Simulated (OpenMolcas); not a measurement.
# Ru⁴⁺ among point charges: CASSCF and CASPT2 levels and susceptibility, part 2 of 2

Aim: the splitting of the states of Ru⁴⁺ in the field of 6 point charges, its lowest levels with spin-orbit coupling and its magnetic susceptibility.

OpenMolcas 26.06; ANO-RCC-VTZP, DKH2, active space 4 electrons in 5 orbitals (4d), orbitals: per spin and parity. Surroundings: 6 point charges of -1.1 e arranged as a tetragonal octahedron (D4h), 2.16 Å from the ion, with the axial distance 2.268 Å. The steps go on from the part before.

### Step 7. CASPT2: IPEA 0.25, imaginary shift 0.1 (closed shells correlated: 4s 4p)

a.inp

```
>>> COPY JOB001 $Project.JobIph
&CASPT2
Multistate=5 1 2 3 4 5
NoMult
Frozen=8 6
IPEA=0.25
Imaginary=0.1
MaxIter=60
WThr=0.0 0.3 0.05
PrWF=0.5
NoMix
>>> COPY JOB002 $Project.JobIph
&CASPT2
Multistate=45 1 2 3 4 5 6 7 8 9 10 11 12 13 14 15 16 17 18 19 20 21 22
23 24 25 26 27 28 29 30 31 32 33 34 35 36 37 38 39 40 41 42 43 44 45
NoMult
Frozen=8 6
IPEA=0.25
Imaginary=0.1
MaxIter=60
WThr=0.0 0.3 0.05
PrWF=0.5
NoMix
>>> COPY JOB003 $Project.JobIph
&CASPT2
Multistate=50 1 2 3 4 5 6 7 8 9 10 11 12 13 14 15 16 17 18 19 20 21 22
23 24 25 26 27 28 29 30 31 32 33 34 35 36 37 38 39 40 41 42 43 44 45 46
47 48 49 50
NoMult
Frozen=8 6
IPEA=0.25
Imaginary=0.1
MaxIter=60
WThr=0.0 0.3 0.05
PrWF=0.5
NoMix
```

The program printed:

```text
Orbital specifications:
      -----------------------

      Symmetry species                           1   2
                                                ag  au
      Frozen orbitals                            8   6
      Inactive orbitals                          1   3
      Active orbitals                            5   0
      Secondary orbitals                        22  23
      Deleted orbitals                           0   0
      Number of basis functions                 36  32
Type of calculation                        SS-CASPT2
      Fock operator                              state-specific
      IPEA shift                                 0.25
      Real shift                                 0.00
      Imaginary shift                            0.10
      The input orbitals will be transformed to quasi-canonical
Reference energy:       -4530.3107158813
      E2 (Non-variational):      -0.3306143661
      Shift correction:          -0.0001001733
      E2 (Variational):          -0.3307145394
      Total energy:           -4530.6414304207
      Residual norm:              0.0000001072
      Reference weight:           0.94903
      Contributions to the CASPT2 correlation energy
      Active & Virtual Only:         -0.0396804278
      One Inactive Excited:          -0.1654051719
      Two Inactive Excited:          -0.1255287664
Reference energy:       -4530.3050008601
      E2 (Non-variational):      -0.3306311569
      Shift correction:          -0.0001000729
      E2 (Variational):          -0.3307312298
      Total energy:           -4530.6357320900
      Residual norm:              0.0000001101
      Reference weight:           0.94904
      Contributions to the CASPT2 correlation energy
      Active & Virtual Only:         -0.0396794568
      One Inactive Excited:          -0.1654286817
      Two Inactive Excited:          -0.1255230184
::    CASPT2 Root  1     Total energy:  -4530.64143042
::    CASPT2 Root  2     Total energy:  -4530.63573209
::    CASPT2 Root  3     Total energy:  -4530.62851310
::    CASPT2 Root  4     Total energy:  -4530.62562292
::    CASPT2 Root  5     Total energy:  -4530.62562292
Orbital specifications:
      -----------------------

      Symmetry species                           1   2
                                                ag  au
      Frozen orbitals                            8   6
      Inactive orbitals                          1   3
      Active orbitals                            5   0
      Secondary orbitals                        22  23
      Deleted orbitals                           0   0
      Number of basis functions                 36  32
Type of calculation                        SS-CASPT2
      Fock operator                              state-specific
      IPEA shift                                 0.25
      Real shift                                 0.00
      Imaginary shift                            0.10
      The input orbitals will be transformed to quasi-canonical
Reference energy:       -4530.2242361866
      E2 (Non-variational):      -0.3370820841
      Shift correction:          -0.0001061233
      E2 (Variational):          -0.3371882074
      Total energy:           -4530.5614243940
      Residual norm:              0.0000000357
      Reference weight:           0.94769
      Contributions to the CASPT2 correlation energy
      Active & Virtual Only:         -0.0431931260
      One Inactive Excited:          -0.1701793065
      Two Inactive Excited:          -0.1237096516
Reference energy:       -4530.2242361866
      E2 (Non-variational):      -0.3370820753
      Shift correction:          -0.0001061232
      E2 (Variational):          -0.3371881985
      Total energy:           -4530.5614243851
      Residual norm:              0.0000000357
      Reference weight:           0.94769
      Contributions to the CASPT2 correlation energy
      Active & Virtual Only:         -0.0431931130
      One Inactive Excited:          -0.1701793106
      Two Inactive Excited:          -0.1237096516
::    CASPT2 Root  1     Total energy:  -4530.56142439
::    CASPT2 Root  2     Total energy:  -4530.56142439
::    CASPT2 Root  3     Total energy:  -4530.56086057
::    CASPT2 Root  4     Total energy:  -4530.55874258
::    CASPT2 Root  5     Total energy:  -4530.55697991
::    CASPT2 Root  6     Total energy:  -4530.55329358
::    CASPT2 Root  7     Total energy:  -4530.55329357
::    CASPT2 Root  8     Total energy:  -4530.55499765
::    CASPT2 Root  9     Total energy:  -4530.55239967
::    CASPT2 Root 10     Total energy:  -4530.55343834
::    CASPT2 Root 11     Total energy:  -4530.55343834
::    CASPT2 Root 12     Total energy:  -4530.54905327
::    CASPT2 Root 13     Total energy:  -4530.54617230
::    CASPT2 Root 14     Total energy:  -4530.54441720
::    CASPT2 Root 15     Total energy:  -4530.54441721
::    CASPT2 Root 16     Total energy:  -4530.54317698
::    CASPT2 Root 17     Total energy:  -4530.54356128
::    CASPT2 Root 18     Total energy:  -4530.54124940
::    CASPT2 Root 19     Total energy:  -4530.54124941
::    CASPT2 Root 20     Total energy:  -4530.53778893
::    CASPT2 Root 21     Total energy:  -4530.53684375
::    CASPT2 Root 22     Total energy:  -4530.53684374
::    CASPT2 Root 23     Total energy:  -4530.53677932
::    CASPT2 Root 24     Total energy:  -4530.53341760
::    CASPT2 Root 25     Total energy:  -4530.53058956
::    CASPT2 Root 26     Total energy:  -4530.52927571
::    CASPT2 Root 27     Total energy:  -4530.52927572
::    CASPT2 Root 28     Total energy:  -4530.52773669
::    CASPT2 Root 29     Total energy:  -4530.52724745
::    CASPT2 Root 30     Total energy:  -4530.52724745
Orbital specifications:
      -----------------------

      Symmetry species                           1   2
                                                ag  au
      Frozen orbitals                            8   6
      Inactive orbitals                          1   3
      Active orbitals                            5   0
      Secondary orbitals                        22  23
      Deleted orbitals                           0   0
      Number of basis functions                 36  32
Type of calculation                        SS-CASPT2
      Fock operator                              state-specific
      IPEA shift                                 0.25
      Real shift                                 0.00
      Imaginary shift                            0.10
      The input orbitals will be transformed to quasi-canonical
Reference energy:       -4530.1804991078
      E2 (Non-variational):      -0.3427768611
      Shift correction:          -0.0001105557
      E2 (Variational):          -0.3428874167
      Total energy:           -4530.5233865246
      Residual norm:              0.0000000272
      Reference weight:           0.94612
      Contributions to the CASPT2 correlation energy
      Active & Virtual Only:         -0.0431143936
      One Inactive Excited:          -0.1791400038
      Two Inactive Excited:          -0.1205224638
Reference energy:       -4530.1803127874
      E2 (Non-variational):      -0.3421864528
      Shift correction:          -0.0001084564
      E2 (Variational):          -0.3422949092
      Total energy:           -4530.5226076966
      Residual norm:              0.0000000267
      Reference weight:           0.94652
      Contributions to the CASPT2 correlation energy
      Active & Virtual Only:         -0.0438065536
      One Inactive Excited:          -0.1761227629
      Two Inactive Excited:          -0.1222571362
::    CASPT2 Root  1     Total energy:  -4530.52338652
::    CASPT2 Root  2     Total energy:  -4530.52260770
::    CASPT2 Root  3     Total energy:  -4530.52260772
::    CASPT2 Root  4     Total energy:  -4530.52240342
::    CASPT2 Root  5     Total energy:  -4530.51996880
::    CASPT2 Root  6     Total energy:  -4530.51727789
::    CASPT2 Root  7     Total energy:  -4530.51789532
::    CASPT2 Root  8     Total energy:  -4530.51789532
::    CASPT2 Root  9     Total energy:  -4530.51569828
::    CASPT2 Root 10     Total energy:  -4530.51571128
::    CASPT2 Root 11     Total energy:  -4530.51548823
::    CASPT2 Root 12     Total energy:  -4530.51402060
::    CASPT2 Root 13     Total energy:  -4530.51402059
::    CASPT2 Root 14     Total energy:  -4530.50690137
::    CASPT2 Root 15     Total energy:  -4530.50568139
::    CASPT2 Root 16     Total energy:  -4530.50568139
::    CASPT2 Root 17     Total energy:  -4530.50396711
::    CASPT2 Root 18     Total energy:  -4530.50330660
::    CASPT2 Root 19     Total energy:  -4530.49198314
::    CASPT2 Root 20     Total energy:  -4530.49750596
::    CASPT2 Root 21     Total energy:  -4530.49111145
::    CASPT2 Root 22     Total energy:  -4530.49111146
::    CASPT2 Root 23     Total energy:  -4530.49217065
::    CASPT2 Root 24     Total energy:  -4530.49107767
::    CASPT2 Root 25     Total energy:  -4530.48055145
::    CASPT2 Root 26     Total energy:  -4530.47827031
::    CASPT2 Root 27     Total energy:  -4530.47827033
::    CASPT2 Root 28     Total energy:  -4530.47780929
::    CASPT2 Root 29     Total energy:  -4530.46804129
::    CASPT2 Root 30     Total energy:  -4530.46616406
```

Time for this run: 12 s (1 thread, shared host).

SS-CASPT2: lowest energy less the reference's lowest, -0.3307 hartree; reference weights 0.934 to 0.949.

States without spin-orbit coupling:

```csv
state,degeneracy,E (cm-1),free-ion L (%)
5B1,1,0,D (100)
5A1,1,1251,D (100)
5B2,1,2835,D (100)
5E,2,3469,D (100)
3E,2,17559,H (76)
3A2,1,17683,H (81)
3B1,1,18148,H (96)
3A1,1,18535,H (98)
3A2,1,18970,H (51)
3E,2,19312,H (56)
3E,2,19344,H (76)
3B2,1,19540,H (83)
3B1,1,20274,F (99)
3A2,1,20907,H (49)
3E,2,21292,H (51)
3A1,1,21480,G (99)
3B2,1,21564,F (73)
3E,2,21987,F (70)
3B1,1,22747,G (92)
3E,2,22954,G (72)
3A1,1,22968,G (99)
3A2,1,23706,G (55)
3A2,1,24327,P (36)
3E,2,24615,P (35)
```

With spin-orbit coupling:

| E (cm-1) | Degeneracy | Label | 2S+1 | g |
| --- | --- | --- | --- | --- |
| 0 | 1 | A1 | 5 |  |
| 110 | 1 | A2 | 5 |  |
| 470 | 2 | E | 5 | 0.00 0.00 1.59 |
| 670 | 1 | B1 | 5 |  |
| 1340 | 1 | A1 | 5 |  |
| 1430 | 2 | E | 5 | 0.00 0.00 3.37 |
| 1850 | 1 | B2 | 5 |  |
| 1930 | 1 | B1 | 5 |  |
| 3360 | 1 | B2 | 5 |  |
| 3460 | 2 | E | 5 | 0.00 0.00 4.68 |
| 3820 | 1 | A2 | 5 |  |
| 3920 | 2 | E | 5 | 0.00 0.00 4.62 |
| 4010 | 1 | A1 | 5 |  |
| 4360 | 1 | A2 | 5 |  |
| 4740 | 1 | A1 | 5 |  |
| 4820 | 2 | E | 5 | 0.00 0.00 0.77 |
| 4900 | 1 | B1 | 5 |  |
| 5110 | 1 | B2 | 5 |  |
| 5120 | 2 | E | 5 | 0.00 0.00 8.47 |
| 16550 | 1 | A1 | 3 |  |
| 17520 | 2 | E | 3 | 0.00 0.00 3.02 |
| 17530 | 1 | B2 | 3 |  |
| 17820 | 1 | B1 | 3 |  |
| 17860 | 1 | A1 | 3 |  |

Powder χT (cm³ K/mol): 0.02 at 2 K, 0.06 at 5 K, 0.11 at 10 K, 0.23 at 20 K, 0.53 at 50 K, 0.85 at 100 K, 1.04 at 150 K, 1.18 at 200 K, 1.30 at 250 K, 1.40 at 300 K.

### Step 8. The methods side by side

A. CASSCF
B. SS-CASPT2, IPEA 0.25, imaginary shift 0.1 (closed shells correlated: 4s 4p)

```csv
method,ground state,first state of that spin (cm-1),first gap with spin-orbit (cm-1),χT at 300 K
A,5B1,5A1 1254,94.5,1.44
B,5B1,5A1 1251,109.8,1.40
```

### Step 9. Outcome

The summary covers parts 1 to 2.

| quantity | value |
| --- | --- |
| method | SS-CASPT2, IPEA 0.25, imaginary shift 0.1 (closed shells correlated: 4s 4p) |
| spin-free ground state | 5B1, 1-fold in its orbital part |
| first state of the same spin within the active space | 5A1 at 1250 cm⁻¹ |
| lowest level | 1-fold A1 |
| next level | 109.8 cm⁻¹ |
| χT at 300 K | 1.40 cm³ K/mol |
| effective moment at 300 K | 3.34 μB |

Cost by method:

```csv
method,time of its own steps,time with the reference
A. CASSCF,25 s,25 s
"B. SS-CASPT2, IPEA 0.25, imaginary shift 0.1, +4s 4p",12 s,37 s
```

Times are of one thread on a shared host.

In words: The spin-free ground state (5B1) comes to 100 % from free-ion D terms and keeps the highest spin of the shell. χT at 300 K is 1.40, against 3.01 cm³ K/mol for the spin alone, so spin-orbit coupling lowers it. An active space of the d shell alone favours high spin; real ions in strong fields can be low spin. The field of point charges can differ much from that of real complexes. With metal d orbitals alone active, the gaps between spin states are rough; where two lie within a few thousand cm-1, their order is open. Point charges carry no covalency, so the field is a model and not that of real ligands.

Timing: of two timed runs behind this, the shorter needed 12 s of wall time and the longer 25 s, on one thread (processor not recorded). Launch command: `OMP_NUM_THREADS=1 MOLCAS_MEM=1689 MOLCAS_PROJECT=a pymolcas a.inp > a.log`.
